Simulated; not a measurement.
**C2H5Cl3Ge: one molecule under many settings**

Aim: run C2H5Cl3Ge under a spread of inputs, and see what each costs and gives.

Program: an electronic-structure code, Gaussian basis. Level of theory: the settings change from run to run. These are calculated values, not measurements.

**1. The relaxed structure**

The geometry comes from an earlier relaxation with PBE0-D4 in a triple-zeta def2 set; it is a stationary point, not always the lowest conformer.

SMILES `C[CH2][Ge]([Cl])([Cl])[Cl]`, 11 atoms, charge 0, spin multiplicity 1.

Atoms are counted from 1 here; the program's logs count them from 0.

Bond lengths: C1–C2 1.520 Å, C1–H7 1.092 Å, C1–H8 1.092 Å, C1–H9 1.092 Å, C2–Ge3 1.938 Å, C2–H10 1.093 Å, C2–H11 1.093 Å, Ge3–Cl4 2.139 Å, Ge3–Cl5 2.136 Å, Ge3–Cl6 2.139 Å. Angles: C2–C1–H7 110.3°, C2–C1–H8 111.5°, C2–C1–H9 111.5°, H7–C1–H8 107.8°, H7–C1–H9 107.8°, H8–C1–H9 107.9°, C1–C2–Ge3 112.7°, C1–C2–H10 112.1°, C1–C2–H11 112.1°, Ge3–C2–H10 106.0°, Ge3–C2–H11 106.0°, H10–C2–H11 107.5°, C2–Ge3–Cl4 111.2°, C2–Ge3–Cl5 111.8°, C2–Ge3–Cl6 111.2°, Cl4–Ge3–Cl5 107.6°, Cl4–Ge3–Cl6 107.2°, Cl5–Ge3–Cl6 107.6°.

**2. B3LYP/aug-pcseg-2**

Set apart from the defaults: coordinates scaled by 1.12, D3(BJ) with three-body dispersion, relativity set to scalar, high accuracy.

The input, in.yaml:

```yaml
crystal:
  periodic: [false, false, false]
  atoms:
    - {symbol: C, position_ang: [0.122563, -1.249362, 1.112273]}
    - {symbol: C, position_ang: [0.695398, -0.477540, -0.292993]}
    - {symbol: Ge, position_ang: [-0.445091, 1.298971, -0.796818]}
    - {symbol: Cl, position_ang: [-2.752171, 0.772055, -1.172012]}
    - {symbol: Cl, position_ang: [0.385952, 2.356934, -2.775577]}
    - {symbol: Cl, position_ang: [-0.364998, 2.910893, 0.974235]}
    - {symbol: H, position_ang: [0.796291, -2.240605, 1.356900]}
    - {symbol: H, position_ang: [-1.038584, -1.609966, 0.983292]}
    - {symbol: H, position_ang: [0.180255, -0.509979, 2.084370]}
    - {symbol: H, position_ang: [0.636558, -1.205693, -1.275061]}
    - {symbol: H, position_ang: [1.856848, -0.109549, -0.175427]}
basis:
  gaussian: {orbitals: aug-pcseg-2}
hamiltonian: {xc: {name: B3LYP}, dispersion: d3bjatm, pseudopotentials: {relativity: scalar}}
accuracy: high
output: {forces: true}
```

The run is started by

```sh
$ dft run in.yaml --threads 4 --pin off --events-out ev --progress --plain --max-ram 11315MiB
```

The program printed:

```text
Functional definition: B3LYP
  name "B3LYP"
  cite "Stephens, Devlin, Chabalowski & Frisch, J. Phys. Chem. 98, 11623 (1994) doi:10.1021/j100096a001"
  cite "Becke, Phys. Rev. A 38, 3098 (1988) doi:10.1103/PhysRevA.38.3098"
  cite "Lee, Yang & Parr, Phys. Rev. B 37, 785 (1988) doi:10.1103/PhysRevB.37.785"
  cite "Vosko, Wilk & Nusair, Can. J. Phys. 58, 1200 (1980) doi:10.1139/p80-159"
  parameter a0 = 0.2
  parameter ax = 0.72
  parameter ac = 0.81
  exchange = (1 - a0 - ax)*slater_x + ax*b88_x + a0*exact_x
  correlation = (1 - ac)*vwn_rpa_c + ac*lyp_c
6291 factors; integrals over basis functions are off by at most 4.5e-9 eV
mean field evaluation 1: about -96813.4196 eV, gradient 6.1e1 eV
mean field evaluation 2: about -96793.7590 eV, gradient 1.0e2 eV
mean field evaluation 4: about -96822.2292 eV, gradient 9.1e0 eV
mean field evaluation 8: about -96822.5331 eV, gradient 1.0e0 eV
mean field evaluation 16: about -96822.5361 eV, gradient 2.0e-4 eV
mean field -96822.53608553 eV, -3558.1625724710 hartree, gradient 3.6e-8 eV, S^2 0.000000; 0 other end points of the search recorded, 0 dependent functions left out
the calculation of the forces begins
reference -96822.53614363 eV, -3558.1625746061 hartree; 50, 50 occupied and 366, 366 virtual orbitals, 6291 factors
Total energy: -96823.08681557 eV, -3558.1828114268 hartree
Relativity: scalar
Atom 0 at     0.122563    -1.249362     1.112273 Å, force    -0.342639     0.033956     0.346273 eV/Å
Atom 1 at     0.695398    -0.477540    -0.292993 Å, force     0.998951    -1.179895     0.070338 eV/Å
Atom 2 at    -0.445091     1.298971    -0.796818 Å, force    -0.171597     0.169789     0.023367 eV/Å
Atom 3 at    -2.752171     0.772055    -1.172012 Å, force     2.180951     0.524130     0.357103 eV/Å
Atom 4 at     0.385952     2.356934    -2.775577 Å, force    -0.810787    -0.984523     1.882993 eV/Å
Atom 5 at    -0.364998     2.910893     0.974235 Å, force    -0.095492    -1.515000    -1.689337 eV/Å
Atom 6 at     0.796291    -2.240605     1.356900 Å, force    -1.595934     2.580539    -0.812196 eV/Å
Atom 7 at    -1.038584    -1.609966     0.983292 Å, force     3.025910     0.998910     0.195394 eV/Å
Atom 8 at     0.180255    -0.509979     2.084370 Å, force    -0.093920    -1.817056    -2.623286 eV/Å
Atom 9 at     0.636558    -1.205693    -1.275061 Å, force    -0.032718     1.955604     2.489885 eV/Å
Atom 10 at     1.856848    -0.109549    -0.175427 Å, force    -3.062724    -0.766456    -0.240535 eV/Å
Dipole moment:     0.456329    -0.792514     0.282342 e Å
```

Wall time 83 s (4 threads of Arm Neoverse V2, shared host); peak memory 6.8 GiB.

Largest force 3.193 eV/Å, dipole 4.60 D.

**3. LC-wPBE/def2-mTZVPP**

Set apart from the defaults: charge +1, multiplicity 2, relativity set to none.

The input, in.yaml:

```yaml
crystal:
  periodic: [false, false, false]
  atoms:
    - {symbol: C, position_ang: [0.109431, -1.115502, 0.993101]}
    - {symbol: C, position_ang: [0.620891, -0.426375, -0.261601]}
    - {symbol: Ge, position_ang: [-0.397402, 1.159796, -0.711444]}
    - {symbol: Cl, position_ang: [-2.457295, 0.689335, -1.046439]}
    - {symbol: Cl, position_ang: [0.344600, 2.104405, -2.478193]}
    - {symbol: Cl, position_ang: [-0.325891, 2.599012, 0.869853]}
    - {symbol: H, position_ang: [0.710974, -2.000540, 1.211518]}
    - {symbol: H, position_ang: [-0.927307, -1.437469, 0.877940]}
    - {symbol: H, position_ang: [0.160942, -0.455338, 1.861044]}
    - {symbol: H, position_ang: [0.568356, -1.076512, -1.138447]}
    - {symbol: H, position_ang: [1.657900, -0.097811, -0.156631]}
basis:
  gaussian: {orbitals: def2-mTZVPP}
total_charge: 1
magnetization: {spin_polarized: true, initial_magnetization: 1}
hamiltonian: {xc: {name: LC-wPBE}, pseudopotentials: {relativity: none}}
output: {forces: true}
```

The command is unchanged.

The program printed:

```text
Functional definition: LC-wPBE
  name "LC-wPBE"
  cite "Vydrov & Scuseria, J. Chem. Phys. 125, 234109 (2006) doi:10.1063/1.2409292"
  cite "Heyd & Scuseria, J. Chem. Phys. 120, 7274 (2004) doi:10.1063/1.1668634"
  cite "Ernzerhof & Perdew, J. Chem. Phys. 109, 3313 (1998) doi:10.1063/1.476928"
  cite "Perdew, Burke & Ernzerhof, Phys. Rev. Lett. 77, 3865 (1996) doi:10.1103/PhysRevLett.77.3865"
  parent pbe
  parameter omega = 0.4/bohr
  exchange = pbe_x_sr(omega) + exact_x_lr(omega)
  correlation = pbe_c
1787 factors; their error is unknown
566 factors; integrals over basis functions are off by at most 2.0e-5 eV
mean field evaluation 1: about -96212.9702 eV, gradient 3.2e1 eV
mean field evaluation 2: about -96214.7944 eV, gradient 2.9e1 eV
mean field evaluation 4: about -96217.0508 eV, gradient 1.1e0 eV
mean field evaluation 8: about -96217.0876 eV, gradient 1.6e-1 eV
mean field evaluation 16: about -96217.0565 eV, gradient 1.0e-2 eV
mean field evaluation 32: about -96216.4627 eV, gradient 5.9e0 eV
mean field -96217.05656076 eV, -3535.9116103445 hartree, gradient 3.9e-5 eV, S^2 0.762966; 6 other end points of the search recorded, 0 dependent functions left out
the calculation of the forces begins
reference -96217.05656076 eV, -3535.9116103447 hartree; 50, 49 occupied and 130, 131 virtual orbitals, 1787 factors
Total energy: -96217.05656076 eV, -3535.9116103447 hartree
Atom 0 at     0.109431    -1.115502     0.993101 Å, force    -1.008638     1.619077    -0.502776 eV/Å
Atom 1 at     0.620891    -0.426375    -0.261601 Å, force     1.860504    -3.624411     1.549846 eV/Å
Atom 2 at    -0.397402     1.159796    -0.711444 Å, force    -2.242394     3.456441    -0.951279 eV/Å
Atom 3 at    -2.457295     0.689335    -1.046439 Å, force     1.069944    -0.204307     0.215305 eV/Å
Atom 4 at     0.344600     2.104405    -2.478193 Å, force    -0.029517    -0.782550     0.812749 eV/Å
Atom 5 at    -0.325891     2.599012     0.869853 Å, force     0.241847    -0.945083    -0.529232 eV/Å
Atom 6 at     0.710974    -2.000540     1.211518 Å, force     0.424401    -0.207744    -0.260695 eV/Å
Atom 7 at    -0.927307    -1.437469     0.877940 Å, force     0.070690    -0.233387     0.021326 eV/Å
Atom 8 at     0.160942    -0.455338     1.861044 Å, force     0.163564    -0.151846     0.105522 eV/Å
Atom 9 at     0.568356    -1.076512    -1.138447 Å, force    -0.490562     0.343426    -0.424572 eV/Å
Atom 10 at     1.657900    -0.097811    -0.156631 Å, force    -0.059839     0.730383    -0.036194 eV/Å
Dipole moment:     0.564164    -0.981489     0.351198 e Å
```

Run time: 14 s. Hardware: 4 threads of Arm Neoverse V2, shared host; peak memory 0.68 GiB.

Largest force 4.359 eV/Å, ⟨S²⟩ 0.763.

**4. BHLYP/def2-SVPD**

Options: atoms shaken by 0.08 Å, finite nuclei, D4 dispersion, relativity set to none.

The input, in.yaml:

```yaml
crystal:
  periodic: [false, false, false]
  atoms:
    - {symbol: C, position_ang: [0.047758, -1.055113, 0.984019]}
    - {symbol: C, position_ang: [0.610914, -0.411543, -0.305492]}
    - {symbol: Ge, position_ang: [-0.573236, 1.069433, -0.704184]}
    - {symbol: Cl, position_ang: [-2.384956, 0.905654, -0.985689]}
    - {symbol: Cl, position_ang: [0.305124, 2.117619, -2.306328]}
    - {symbol: Cl, position_ang: [-0.245472, 2.592859, 0.847453]}
    - {symbol: H, position_ang: [0.649898, -2.079613, 1.103294]}
    - {symbol: H, position_ang: [-0.881733, -1.246003, 0.841556]}
    - {symbol: H, position_ang: [0.129682, -0.243460, 1.806592]}
    - {symbol: H, position_ang: [0.548491, -1.180917, -1.037535]}
    - {symbol: H, position_ang: [1.624290, -0.180684, -0.125491]}
basis:
  gaussian: {orbitals: def2-SVPD, nuclear_model: gaussian}
hamiltonian: {xc: {name: BHLYP}, dispersion: d4, pseudopotentials: {relativity: none}}
output: {forces: true}
```

Launched as before.

The program printed:

```text
Functional definition: BHLYP
  name "BHLYP"
  cite "Becke, J. Chem. Phys. 98, 1372 (1993) doi:10.1063/1.464304"
  cite "Becke, Phys. Rev. A 38, 3098 (1988) doi:10.1103/PhysRevA.38.3098"
  cite "Lee, Yang & Parr, Phys. Rev. B 37, 785 (1988) doi:10.1103/PhysRevB.37.785"
  parameter a = 0.5
  exchange = (1 - a)*b88_x + a*exact_x
  correlation = lyp_c
1900 factors; integrals over basis functions are off by at most 1.0e-3 eV
mean field evaluation 1: about -96216.9010 eV, gradient 4.4e1 eV
mean field evaluation 2: about -96217.8292 eV, gradient 4.1e1 eV
mean field evaluation 4: about -96221.4377 eV, gradient 1.2e0 eV
mean field evaluation 8: about -96221.5238 eV, gradient 7.3e-2 eV
mean field evaluation 16: about -96221.5239 eV, gradient 2.9e-5 eV
mean field -96221.52385223 eV, -3536.0757802781 hartree, gradient 2.9e-5 eV, S^2 0.000000; 0 other end points of the search recorded, 0 dependent functions left out
the calculation of the forces begins
reference -96221.52405741 eV, -3536.0757878183 hartree; 50, 50 occupied and 149, 149 virtual orbitals, 1900 factors
Total energy: -96222.04072499 eV, -3536.0947750017 hartree
Atom 0 at     0.047758    -1.055113     0.984019 Å, force     7.845749     1.024337     1.362982 eV/Å
Atom 1 at     0.610914    -0.411543    -0.305492 Å, force    -2.166136    -0.786761     1.480784 eV/Å
Atom 2 at    -0.573236     1.069433    -0.704184 Å, force    10.737315     1.518542     2.012199 eV/Å
Atom 3 at    -2.384956     0.905654    -0.985689 Å, force    -9.994304    -1.326438    -1.420284 eV/Å
Atom 4 at     0.305124     2.117619    -2.306328 Å, force     0.436772     0.553687    -1.374083 eV/Å
Atom 5 at    -0.245472     2.592859     0.847453 Å, force    -0.191358    -0.324653     0.233789 eV/Å
Atom 6 at     0.649898    -2.079613     1.103294 Å, force    -1.418469     2.475532     0.591274 eV/Å
Atom 7 at    -0.881733    -1.246003     0.841556 Å, force    -6.543411    -1.700152    -0.638622 eV/Å
Atom 8 at     0.129682    -0.243460     1.806592 Å, force     0.141702    -2.057972    -0.812276 eV/Å
Atom 9 at     0.548491    -1.180917    -1.037535 Å, force     0.020471    -0.324430    -1.196402 eV/Å
Atom 10 at     1.624290    -0.180684    -0.125491 Å, force     1.131670     0.948308    -0.239362 eV/Å
Dipole moment:    -0.138123    -0.736641     0.028022 e Å
```

Wall time 5.5 s (4 threads of Arm Neoverse V2, shared host); peak memory 0.75 GiB.

Largest force 11.029 eV/Å, dipole 3.60 D.

**5. wB97M-V/aug-cc-pVTZ**

This run has density fitting with cc-pVTZ-jkfit, the search for lower states set to full.

The input, in.yaml:

```yaml
crystal:
  periodic: [false, false, false]
  atoms:
    - {symbol: C, position_ang: [0.109431, -1.115502, 0.993101]}
    - {symbol: C, position_ang: [0.620891, -0.426375, -0.261601]}
    - {symbol: Ge, position_ang: [-0.397402, 1.159796, -0.711444]}
    - {symbol: Cl, position_ang: [-2.457295, 0.689335, -1.046439]}
    - {symbol: Cl, position_ang: [0.344600, 2.104405, -2.478193]}
    - {symbol: Cl, position_ang: [-0.325891, 2.599012, 0.869853]}
    - {symbol: H, position_ang: [0.710974, -2.000540, 1.211518]}
    - {symbol: H, position_ang: [-0.927307, -1.437469, 0.877940]}
    - {symbol: H, position_ang: [0.160942, -0.455338, 1.861044]}
    - {symbol: H, position_ang: [0.568356, -1.076512, -1.138447]}
    - {symbol: H, position_ang: [1.657900, -0.097811, -0.156631]}
basis:
  gaussian: {orbitals: aug-cc-pVTZ, fitting: {mean_field: cc-pVTZ-jkfit}}
hamiltonian: {xc: {name: wB97M-V}}
scf: {lower_state_search: full}
output: {forces: true}
```

Launched as before.

The program printed:

```text
Functional definition: wB97M-V
  name "wB97M-V"
  cite "Mardirossian & Head-Gordon, J. Chem. Phys. 144, 214110 (2016) doi:10.1063/1.4952647"
  cite "Becke, J. Chem. Phys. 107, 8554 (1997) doi:10.1063/1.475007"
  cite "Vydrov & Van Voorhis, J. Chem. Phys. 133, 244103 (2010) doi:10.1063/1.3521275"
  # Of w^i u^j: cxij and so on, Table III.
  parameter omega = 0.3/bohr
  parameter cx = 0.15
  parameter cx01 = 1.007
  parameter cx10 = 0.259
  parameter css00 = 0.443
  parameter css04 = -1.437
  parameter css10 = -4.535
  parameter css20 = -3.390
  parameter css43 = 4.278
  parameter cos00 = 1.000
  parameter cos10 = 1.358
  parameter cos20 = 2.924
  parameter cos21 = -8.812
  parameter cos60 = -1.390
  parameter cos61 = 9.142
  parameter b = 6.0
  parameter c = 0.01
  gx(w, u) = 1 - cx + cx01*u + cx10*w
  gss(w, u) = css00 + css04*u^4 + css10*w + css20*w^2 + css43*w^4*u^3
  gos(w, u) = cos00 + cos10*w + (cos20 + cos21*u)*w^2 + (cos60 + cos61*u)*w^6
  exchange = spin_sum(e_x_unif_sr(omega)*gx(b97_w, b97_u_x)) + cx*exact_x_sr(omega) + exact_x_lr(omega)
  correlation = spin_sum(e_c_pw_mod_same_spin*gss(b97_w, b97_u_same))
      + integral(e_c_pw_mod_opposite_spin*gos(b97_w_opposite, b97_u_opposite)) + vv10(b, c)
878 factors; integrals over basis functions are off by at most 6.9e-1 eV
878 factors; integrals over basis functions are off by at most 2.1e-3 eV
mean field evaluation 1: about -96237.7923 eV, gradient 5.1e1 eV
mean field evaluation 2: about -96237.8069 eV, gradient 5.1e1 eV
mean field evaluation 4: about -96243.5737 eV, gradient 3.5e0 eV
mean field evaluation 8: about -96243.5975 eV, gradient 1.2e-1 eV
mean field evaluation 16: about -96243.5976 eV, gradient 4.9e-5 eV
mean field -96243.59758218 eV, -3536.8869748917 hartree, gradient 4.9e-5 eV, S^2 0.000000; 0 other end points of the search recorded, 0 dependent functions left out
the calculation of the forces begins
reference -96243.59767007 eV, -3536.8869781216 hartree; 50, 50 occupied and 366, 366 virtual orbitals, 878 factors
Total energy: -96243.59767007 eV, -3536.8869781216 hartree
Atom 0 at     0.109431    -1.115502     0.993101 Å, force    -0.069538    -0.126343     0.203638 eV/Å
Atom 1 at     0.620891    -0.426375    -0.261601 Å, force     0.088186     0.132794    -0.229618 eV/Å
Atom 2 at    -0.397402     1.159796    -0.711444 Å, force     0.088435    -0.150069     0.052267 eV/Å
Atom 3 at    -2.457295     0.689335    -1.046439 Å, force    -0.052323    -0.002891    -0.006242 eV/Å
Atom 4 at     0.344600     2.104405    -2.478193 Å, force     0.012520     0.031560    -0.045443 eV/Å
Atom 5 at    -0.325891     2.599012     0.869853 Å, force    -0.006508     0.039113     0.035015 eV/Å
Atom 6 at     0.710974    -2.000540     1.211518 Å, force    -0.058073     0.078475    -0.014988 eV/Å
Atom 7 at    -0.927307    -1.437469     0.877940 Å, force     0.073102     0.027097     0.002926 eV/Å
Atom 8 at     0.160942    -0.455338     1.861044 Å, force    -0.002579    -0.042009    -0.065902 eV/Å
Atom 9 at     0.568356    -1.076512    -1.138447 Å, force     0.008252     0.046342     0.074471 eV/Å
Atom 10 at     1.657900    -0.097811    -0.156631 Å, force    -0.081475    -0.034069    -0.006124 eV/Å
Dipole moment:     0.300298    -0.501954     0.166157 e Å
```

Wall time 32 s (4 threads of Arm Neoverse V2, shared host); peak memory 2.5 GiB.

Largest force 0.280 eV/Å, dipole 2.92 D.

**6. PBE/aug-cc-pVTZ**

Options: a point charge of -1.00 e beside it, D4 dispersion.

Changes to in.yaml since step 5:

```diff
@@ -15,5 +15,4 @@
 basis:
-  gaussian: {orbitals: aug-cc-pVTZ, fitting: {mean_field: cc-pVTZ-jkfit}}
-hamiltonian: {xc: {name: wB97M-V}}
-scf: {lower_state_search: full}
+  gaussian: {orbitals: aug-cc-pVTZ, point_charges: [{charge: -1.00, position_ang: [6.587, -0.156, -0.626]}]}
+hamiltonian: {xc: {name: PBE}, dispersion: d4}
 output: {forces: true}
```

The command is unchanged.

The program printed:

```text
Functional definition: PBE
  name "PBE"
  cite "Perdew, Burke & Ernzerhof, Phys. Rev. Lett. 77, 3865 (1996) doi:10.1103/PhysRevLett.77.3865"
  parent pbe
  parameter kappa = 0.804
  parameter beta = 0.06672455060314922
  exchange = pbe_x(kappa = kappa, mu = beta*pi^2/3)
  correlation = pbe_c(beta = beta)
2181 factors; their error is unknown
mean field evaluation 1: about -96207.7118 eV, gradient 8.2e1 eV
mean field evaluation 2: about -96144.6047 eV, gradient 1.6e2 eV
mean field evaluation 4: about -96222.2314 eV, gradient 1.5e1 eV
mean field evaluation 8: about -96222.7646 eV, gradient 3.7e-1 eV
mean field evaluation 16: about -96222.7043 eV, gradient 2.6e-3 eV
mean field -96222.70430955 eV, -3536.1191612846 hartree, gradient 4.6e-5 eV, S^2 0.000000; 0 other end points of the search recorded, 0 dependent functions left out
the calculation of the forces begins
reference -96222.70438347 eV, -3536.1191640010 hartree; 50, 50 occupied and 366, 366 virtual orbitals, 2181 factors
Total energy: -96223.07001417 eV, -3536.1326006814 hartree
Atom 0 at     0.109431    -1.115502     0.993101 Å, force    -0.044319     0.020983    -0.010282 eV/Å
Atom 1 at     0.620891    -0.426375    -0.261601 Å, force     0.055472    -0.102989     0.076080 eV/Å
Atom 2 at    -0.397402     1.159796    -0.711444 Å, force     0.484848    -0.221394     0.002398 eV/Å
Atom 3 at    -2.457295     0.689335    -1.046439 Å, force    -0.640880    -0.118732    -0.093467 eV/Å
Atom 4 at     0.344600     2.104405    -2.478193 Å, force     0.088405     0.220801    -0.375159 eV/Å
Atom 5 at    -0.325891     2.599012     0.869853 Å, force    -0.046432     0.359148     0.376765 eV/Å
Atom 6 at     0.710974    -2.000540     1.211518 Å, force     0.150540    -0.155794     0.032781 eV/Å
Atom 7 at    -0.927307    -1.437469     0.877940 Å, force    -0.232358    -0.080122    -0.009205 eV/Å
Atom 8 at     0.160942    -0.455338     1.861044 Å, force     0.028094     0.118034     0.180917 eV/Å
Atom 9 at     0.568356    -1.076512    -1.138447 Å, force     0.001543    -0.098450    -0.180565 eV/Å
Atom 10 at     1.657900    -0.097811    -0.156631 Å, force     0.218420     0.075176    -0.012714 eV/Å
Dipole moment:     0.552116    -0.551308     0.163961 e Å
```

Wall time 9 s (4 threads of Arm Neoverse V2, shared host); peak memory 1.1 GiB.

Largest force 0.658 eV/Å, dipole 3.83 D.

(Part 1 of 2 ends here.)
